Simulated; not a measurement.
## Molecular dynamics of Cs$_{4}$Cu$_{3}$F$_{16}$, charge -1

The input (input.yaml):

```yaml
accuracy: low
crystal:
  lattice:
    - [-4.349028, -4.355629, -12.265191]
    - [-4.349028, 4.355629, 0.0]
    - [4.349028, 4.355629, 0.0]
  atoms:
    - { symbol: Cs, position: [0.25, 0.5, 0.25] }
    - { symbol: Cs, position: [0.75, 0.5, 0.75] }
    - { symbol: Cu, position: [0.0, 0.5, 0.5] }
    - { symbol: F, position: [0.8995179, 0.8566157, 0.0429022] }
    - { symbol: F, position: [0.8994498, 0.6428556, 0.5423054] }
    - { symbol: F, position: [0.8994498, 0.3571444, 0.2565942] }
    - { symbol: F, position: [0.1005502, 0.3571444, 0.4576946] }
    - { symbol: F, position: [0.1005502, 0.6428556, 0.7434058] }
    - { symbol: F, position: [0.1004821, 0.8566157, 0.2438664] }
    - { symbol: F, position: [0.1004821, 0.1433843, 0.9570978] }
    - { symbol: F, position: [0.8995179, 0.1433843, 0.7561336] }
    - { symbol: Cs, position: [0.75, 0.0, 0.25] }
    - { symbol: Cs, position: [0.25, 0.0, 0.75] }
    - { symbol: Cu, position: [0.0, 0.0, 0.0] }
    - { symbol: Cu, position: [0.5, 0.0, 0.5] }
    - { symbol: F, position: [0.3995179, 0.3566157, 0.0429022] }
    - { symbol: F, position: [0.3994498, 0.1428556, 0.5423054] }
    - { symbol: F, position: [0.3994498, 0.8571444, 0.2565942] }
    - { symbol: F, position: [0.6005502, 0.8571444, 0.4576946] }
    - { symbol: F, position: [0.6005502, 0.1428556, 0.7434058] }
    - { symbol: F, position: [0.6004821, 0.3566157, 0.2438664] }
    - { symbol: F, position: [0.6004821, 0.6433843, 0.9570978] }
    - { symbol: F, position: [0.3995179, 0.6433843, 0.7561336] }
total_charge: -1
basis:
  ecutwfc: 420.0
kpoints:
  mp_grid: { grid: [1, 2, 2] }
hamiltonian:
  xc: pbe
scf:
  occupations: { method: fermi_dirac, width: 0.05 }
  lower_state_search: "off"
md:
  timestep: 2
  n_steps: 80
  ensemble: nvt_nose_hoover
  temperature: 1200.0
  initial_velocities: maxwell_boltzmann
  seed: 516198
  nose_hoover: { tau: 100.0, chain_length: 3 }
```

Launched with:

```bash
$ dft run input.yaml --threads 2 --pin off --max-ram 5120MiB --backend cpu --events-out ev --progress --plain --runs-dir out
```

It starts from an unrelaxed structure (largest force component 0.65 eV/Å).

Output, in part (step lines):

```
md step     0: t =     0.00 fs  T =  1200.0 K  F+E_penalty+E_count = -55484.90545876 eV  E_kin = 3.412464 eV  conserved = -55481.49299479 eV  (21 SCF iters)
md step     1: t =     2.00 fs  T =  1181.0 K  F+E_penalty+E_count = -55484.85097673 eV  E_kin = 3.358300 eV  conserved = -55481.49268189 eV  (17 SCF iters)
md step     2: t =     4.00 fs  T =  1136.4 K  F+E_penalty+E_count = -55484.72251857 eV  E_kin = 3.231466 eV  conserved = -55481.49111155 eV  (20 SCF iters)
md step     3: t =     6.00 fs  T =  1075.4 K  F+E_penalty+E_count = -55484.54630742 eV  E_kin = 3.058023 eV  conserved = -55481.48853152 eV  (19 SCF iters)
md step     4: t =     8.00 fs  T =  1012.1 K  F+E_penalty+E_count = -55484.36316851 eV  E_kin = 2.878047 eV  conserved = -55481.48579280 eV  (19 SCF iters)
md step     5: t =    10.00 fs  T =   961.0 K  F+E_penalty+E_count = -55484.21539630 eV  E_kin = 2.732768 eV  conserved = -55481.48404991 eV  (14 SCF iters)
md step     6: t =    12.00 fs  T =   931.2 K  F+E_penalty+E_count = -55484.12962745 eV  E_kin = 2.648148 eV  conserved = -55481.48404623 eV  (9 SCF iters)
md step     7: t =    14.00 fs  T =   922.9 K  F+E_penalty+E_count = -55484.10595682 eV  E_kin = 2.624544 eV  conserved = -55481.48557446 eV  (11 SCF iters)
md step     8: t =    16.00 fs  T =   928.1 K  F+E_penalty+E_count = -55484.12082086 eV  E_kin = 2.639396 eV  conserved = -55481.48766846 eV  (9 SCF iters)
md step     9: t =    18.00 fs  T =   935.6 K  F+E_penalty+E_count = -55484.14103246 eV  E_kin = 2.660541 eV  conserved = -55481.48931799 eV  (9 SCF iters)
md step    10: t =    20.00 fs  T =   935.7 K  F+E_penalty+E_count = -55484.13893453 eV  E_kin = 2.660815 eV  conserved = -55481.49001981 eV  (21 SCF iters)
md step    11: t =    22.00 fs  T =   923.5 K  F+E_penalty+E_count = -55484.10057275 eV  E_kin = 2.626183 eV  conserved = -55481.48982565 eV  (8 SCF iters)
md step    12: t =    24.00 fs  T =   898.9 K  F+E_penalty+E_count = -55484.02577487 eV  E_kin = 2.556106 eV  conserved = -55481.48906500 eV  (8 SCF iters)
md step    13: t =    26.00 fs  T =   864.8 K  F+E_penalty+E_count = -55483.92372058 eV  E_kin = 2.459391 eV  conserved = -55481.48808366 eV  (10 SCF iters)
md step    14: t =    28.00 fs  T =   826.1 K  F+E_penalty+E_count = -55483.80782910 eV  E_kin = 2.349194 eV  conserved = -55481.48712685 eV  (10 SCF iters)
md step    15: t =    30.00 fs  T =   787.4 K  F+E_penalty+E_count = -55483.69192798 eV  E_kin = 2.239214 eV  conserved = -55481.48632434 eV  (11 SCF iters)
md step    16: t =    32.00 fs  T =   753.1 K  F+E_penalty+E_count = -55483.58805904 eV  E_kin = 2.141464 eV  conserved = -55481.48572385 eV  (11 SCF iters)
md step    17: t =    34.00 fs  T =   726.3 K  F+E_penalty+E_count = -55483.50557280 eV  E_kin = 2.065340 eV  conserved = -55481.48532280 eV  (13 SCF iters)
md step    18: t =    36.00 fs  T =   709.4 K  F+E_penalty+E_count = -55483.45101238 eV  E_kin = 2.017471 eV  conserved = -55481.48509981 eV  (11 SCF iters)
md step    19: t =    38.00 fs  T =   704.0 K  F+E_penalty+E_count = -55483.42835715 eV  E_kin = 2.001955 eV  conserved = -55481.48503083 eV  (10 SCF iters)
md step    20: t =    40.00 fs  T =   710.6 K  F+E_penalty+E_count = -55483.43931007 eV  E_kin = 2.020629 eV  conserved = -55481.48510147 eV  (20 SCF iters)
md step    21: t =    42.00 fs  T =   729.0 K  F+E_penalty+E_count = -55483.48341306 eV  E_kin = 2.073167 eV  conserved = -55481.48532391 eV  (9 SCF iters)
md step    22: t =    44.00 fs  T =   758.5 K  F+E_penalty+E_count = -55483.55785964 eV  E_kin = 2.156877 eV  conserved = -55481.48573869 eV  (10 SCF iters)
md step    23: t =    46.00 fs  T =   796.9 K  F+E_penalty+E_count = -55483.65698780 eV  E_kin = 2.266197 eV  conserved = -55481.48639355 eV  (11 SCF iters)
md step    24: t =    48.00 fs  T =   841.2 K  F+E_penalty+E_count = -55483.77165129 eV  E_kin = 2.392086 eV  conserved = -55481.48730638 eV  (7 SCF iters)
md step    25: t =    50.00 fs  T =   886.8 K  F+E_penalty+E_count = -55483.88895845 eV  E_kin = 2.521756 eV  conserved = -55481.48843457 eV  (11 SCF iters)
md step    26: t =    52.00 fs  T =   928.2 K  F+E_penalty+E_count = -55483.99304918 eV  E_kin = 2.639470 eV  conserved = -55481.48962940 eV  (11 SCF iters)
md step    27: t =    54.00 fs  T =   959.6 K  F+E_penalty+E_count = -55484.06739229 eV  E_kin = 2.728803 eV  conserved = -55481.49065744 eV  (11 SCF iters)
md step    28: t =    56.00 fs  T =   976.2 K  F+E_penalty+E_count = -55484.09827387 eV  E_kin = 2.776058 eV  conserved = -55481.49127577 eV  (10 SCF iters)
md step    29: t =    58.00 fs  T =   975.5 K  F+E_penalty+E_count = -55484.07865683 eV  E_kin = 2.774155 eV  conserved = -55481.49123629 eV  (9 SCF iters)
md step    30: t =    60.00 fs  T =   958.6 K  F+E_penalty+E_count = -55484.01156264 eV  E_kin = 2.725868 eV  conserved = -55481.49048183 eV  (17 SCF iters)
md step    31: t =    62.00 fs  T =   929.8 K  F+E_penalty+E_count = -55483.91065779 eV  E_kin = 2.644157 eV  conserved = -55481.48947063 eV  (9 SCF iters)
md step    32: t =    64.00 fs  T =   897.1 K  F+E_penalty+E_count = -55483.79709925 eV  E_kin = 2.551126 eV  conserved = -55481.48711700 eV  (9 SCF iters)
md step    33: t =    66.00 fs  T =   875.1 K  F+E_penalty+E_count = -55483.71308123 eV  E_kin = 2.488477 eV  conserved = -55481.48399532 eV  (11 SCF iters)
md step    34: t =    68.00 fs  T =   878.4 K  F+E_penalty+E_count = -55483.70407629 eV  E_kin = 2.497914 eV  conserved = -55481.48425140 eV  (10 SCF iters)
md step    35: t =    70.00 fs  T =   907.2 K  F+E_penalty+E_count = -55483.76829142 eV  E_kin = 2.579704 eV  conserved = -55481.48635883 eV  (12 SCF iters)
md step    36: t =    72.00 fs  T =   951.6 K  F+E_penalty+E_count = -55483.87494554 eV  E_kin = 2.705962 eV  conserved = -55481.48785677 eV  (15 SCF iters)
md step    37: t =    74.00 fs  T =  1000.7 K  F+E_penalty+E_count = -55483.99453339 eV  E_kin = 2.845759 eV  conserved = -55481.49036297 eV  (13 SCF iters)
md step    38: t =    76.00 fs  T =  1041.6 K  F+E_penalty+E_count = -55484.08830027 eV  E_kin = 2.962066 eV  conserved = -55481.49205837 eV  (15 SCF iters)
md step    39: t =    78.00 fs  T =  1064.2 K  F+E_penalty+E_count = -55484.12733552 eV  E_kin = 3.026179 eV  conserved = -55481.49235990 eV  (17 SCF iters)
md step    40: t =    80.00 fs  T =  1064.9 K  F+E_penalty+E_count = -55484.10263296 eV  E_kin = 3.028419 eV  conserved = -55481.49141063 eV  (32 SCF iters)
md step    41: t =    82.00 fs  T =  1047.1 K  F+E_penalty+E_count = -55484.02416530 eV  E_kin = 2.977747 eV  conserved = -55481.48970923 eV  (17 SCF iters)
md step    42: t =    84.00 fs  T =  1018.0 K  F+E_penalty+E_count = -55483.91368553 eV  E_kin = 2.894897 eV  conserved = -55481.48790679 eV  (14 SCF iters)
md step    43: t =    86.00 fs  T =   985.7 K  F+E_penalty+E_count = -55483.79511519 eV  E_kin = 2.803093 eV  conserved = -55481.48653483 eV  (14 SCF iters)
md step    44: t =    88.00 fs  T =   956.7 K  F+E_penalty+E_count = -55483.68680665 eV  E_kin = 2.720514 eV  conserved = -55481.48578301 eV  (15 SCF iters)
md step    45: t =    90.00 fs  T =   934.4 K  F+E_penalty+E_count = -55483.59843466 eV  E_kin = 2.657067 eV  conserved = -55481.48555271 eV  (14 SCF iters)
md step    46: t =    92.00 fs  T =   919.7 K  F+E_penalty+E_count = -55483.53211689 eV  E_kin = 2.615282 eV  conserved = -55481.48561446 eV  (14 SCF iters)
md step    47: t =    94.00 fs  T =   911.9 K  F+E_penalty+E_count = -55483.48561081 eV  E_kin = 2.593287 eV  conserved = -55481.48577551 eV  (12 SCF iters)
md step    48: t =    96.00 fs  T =   910.0 K  F+E_penalty+E_count = -55483.45528541 eV  E_kin = 2.587694 eV  conserved = -55481.48594246 eV  (15 SCF iters)
md step    49: t =    98.00 fs  T =   912.6 K  F+E_penalty+E_count = -55483.43768357 eV  E_kin = 2.595166 eV  conserved = -55481.48610376 eV  (15 SCF iters)
md step    50: t =   100.00 fs  T =   918.8 K  F+E_penalty+E_count = -55483.42982933 eV  E_kin = 2.612793 eV  conserved = -55481.48627017 eV  (29 SCF iters)
md step    51: t =   102.00 fs  T =   927.7 K  F+E_penalty+E_count = -55483.42922408 eV  E_kin = 2.638161 eV  conserved = -55481.48639946 eV  (15 SCF iters)
md step    52: t =   104.00 fs  T =   938.9 K  F+E_penalty+E_count = -55483.43451506 eV  E_kin = 2.670037 eV  conserved = -55481.48639260 eV  (16 SCF iters)
md step    53: t =   106.00 fs  T =   952.9 K  F+E_penalty+E_count = -55483.44682334 eV  E_kin = 2.709646 eV  conserved = -55481.48615952 eV  (17 SCF iters)
md step    54: t =   108.00 fs  T =   971.1 K  F+E_penalty+E_count = -55483.47077045 eV  E_kin = 2.761608 eV  conserved = -55481.48573812 eV  (17 SCF iters)
md step    55: t =   110.00 fs  T =   996.2 K  F+E_penalty+E_count = -55483.51363182 eV  E_kin = 2.833033 eV  conserved = -55481.48537590 eV  (16 SCF iters)
md step    56: t =   112.00 fs  T =  1030.3 K  F+E_penalty+E_count = -55483.58162337 eV  E_kin = 2.929909 eV  conserved = -55481.48543360 eV  (12 SCF iters)
md step    57: t =   114.00 fs  T =  1073.3 K  F+E_penalty+E_count = -55483.67470342 eV  E_kin = 3.052119 eV  conserved = -55481.48612068 eV  (17 SCF iters)
md step    58: t =   116.00 fs  T =  1122.0 K  F+E_penalty+E_count = -55483.78364805 eV  E_kin = 3.190661 eV  conserved = -55481.48727065 eV  (17 SCF iters)
md step    59: t =   118.00 fs  T =  1171.0 K  F+E_penalty+E_count = -55483.89248179 eV  E_kin = 3.329957 eV  conserved = -55481.48839366 eV  (16 SCF iters)
md step    60: t =   120.00 fs  T =  1214.8 K  F+E_penalty+E_count = -55483.98547124 eV  E_kin = 3.454522 eV  conserved = -55481.48898048 eV  (27 SCF iters)
md step    61: t =   122.00 fs  T =  1250.5 K  F+E_penalty+E_count = -55484.05453658 eV  E_kin = 3.556170 eV  conserved = -55481.48877690 eV  (13 SCF iters)
md step    62: t =   124.00 fs  T =  1279.2 K  F+E_penalty+E_count = -55484.10305337 eV  E_kin = 3.637817 eV  conserved = -55481.48788158 eV  (16 SCF iters)
md step    63: t =   126.00 fs  T =  1305.3 K  F+E_penalty+E_count = -55484.14428845 eV  E_kin = 3.712039 eV  conserved = -55481.48672486 eV  (11 SCF iters)
md step    64: t =   128.00 fs  T =  1334.4 K  F+E_penalty+E_count = -55484.19485385 eV  E_kin = 3.794716 eV  conserved = -55481.48591876 eV  (14 SCF iters)
md step    65: t =   130.00 fs  T =  1370.1 K  F+E_penalty+E_count = -55484.26564871 eV  E_kin = 3.896244 eV  conserved = -55481.48594339 eV  (13 SCF iters)
md step    66: t =   132.00 fs  T =  1411.8 K  F+E_penalty+E_count = -55484.35490527 eV  E_kin = 4.014818 eV  conserved = -55481.48682525 eV  (13 SCF iters)
md step    67: t =   134.00 fs  T =  1454.4 K  F+E_penalty+E_count = -55484.44787122 eV  E_kin = 4.136024 eV  conserved = -55481.48811957 eV  (10 SCF iters)
md step    68: t =   136.00 fs  T =  1490.7 K  F+E_penalty+E_count = -55484.52337684 eV  E_kin = 4.239021 eV  conserved = -55481.48926204 eV  (11 SCF iters)
md step    69: t =   138.00 fs  T =  1513.7 K  F+E_penalty+E_count = -55484.56231565 eV  E_kin = 4.304661 eV  conserved = -55481.48996023 eV  (13 SCF iters)
md step    70: t =   140.00 fs  T =  1519.3 K  F+E_penalty+E_count = -55484.55248502 eV  E_kin = 4.320325 eV  conserved = -55481.49027481 eV  (26 SCF iters)
md step    71: t =   142.00 fs  T =  1505.1 K  F+E_penalty+E_count = -55484.48841054 eV  E_kin = 4.280041 eV  conserved = -55481.49040982 eV  (13 SCF iters)
md step    72: t =   144.00 fs  T =  1470.8 K  F+E_penalty+E_count = -55484.36897428 eV  E_kin = 4.182420 eV  conserved = -55481.49044398 eV  (13 SCF iters)
md step    73: t =   146.00 fs  T =  1417.2 K  F+E_penalty+E_count = -55484.19662420 eV  E_kin = 4.030043 eV  conserved = -55481.49017522 eV  (15 SCF iters)
md step    74: t =   148.00 fs  T =  1347.8 K  F+E_penalty+E_count = -55483.98052878 eV  E_kin = 3.832704 eV  conserved = -55481.48902939 eV  (14 SCF iters)
md step    75: t =   150.00 fs  T =  1271.2 K  F+E_penalty+E_count = -55483.74437197 eV  E_kin = 3.614880 eV  conserved = -55481.48639323 eV  (15 SCF iters)
md step    76: t =   152.00 fs  T =  1203.1 K  F+E_penalty+E_count = -55483.53309373 eV  E_kin = 3.421415 eV  conserved = -55481.48268222 eV  (12 SCF iters)
md step    77: t =   154.00 fs  T =  1163.5 K  F+E_penalty+E_count = -55483.40458596 eV  E_kin = 3.308689 eV  conserved = -55481.47986071 eV  (16 SCF iters)
md step    78: t =   156.00 fs  T =  1166.5 K  F+E_penalty+E_count = -55483.40080991 eV  E_kin = 3.317110 eV  conserved = -55481.48000430 eV  (15 SCF iters)
md step    79: t =   158.00 fs  T =  1211.2 K  F+E_penalty+E_count = -55483.51880750 eV  E_kin = 3.444233 eV  conserved = -55481.48305196 eV  (14 SCF iters)
md step    80: t =   160.00 fs  T =  1282.0 K  F+E_penalty+E_count = -55483.71161716 eV  E_kin = 3.645563 eV  conserved = -55481.48677560 eV  (28 SCF iters)
```

The run went to its last step. The conserved energy stayed within 0.57 meV per atom of its start (net change 0.27 meV per atom), so the integration is sound. A run of 0.16 ps of so small a system gives no equilibrium averages. Limits of this set-up: coarse k mesh, low accuracy level, charged cell in a uniform background, uncorrected.

Mean squared displacements from the first frame to the last, about the centre of mass: Cs 0.17 Å², Cu 0.11 Å², F 1.06 Å².

Last frame:

```xyz
23
Lattice="-4.3490 -4.3556 -12.2652 -4.3490 4.3556 0.0000 4.3490 4.3556 0.0000" Properties=species:S:1:pos:R:3
Cs -2.170 2.453 -3.512
Cs -2.167 2.209 -8.896
Cu 0.294 4.312 -0.058
F -7.652 -0.252 -10.710
F -4.173 0.888 -10.613
F -3.831 -1.678 -11.538
F 0.271 3.154 -1.619
F 0.338 5.987 -0.670
F -3.017 4.267 -1.012
F 3.121 4.922 -1.337
F -1.404 0.351 -10.960
Cs -2.182 -1.911 -8.845
Cs 2.119 1.912 -3.286
Cu -0.040 0.198 0.218
Cu 0.051 -0.351 -6.255
F -4.484 -0.484 -3.688
F 0.164 1.336 -5.600
F -5.117 3.625 -4.655
F -4.753 2.461 -7.085
F 0.522 0.209 -7.963
F -2.365 0.198 -6.533
F -0.371 4.819 -8.187
F -2.706 3.553 -6.024
```

The run took 10 min on 2 CPU threads of a shared host.
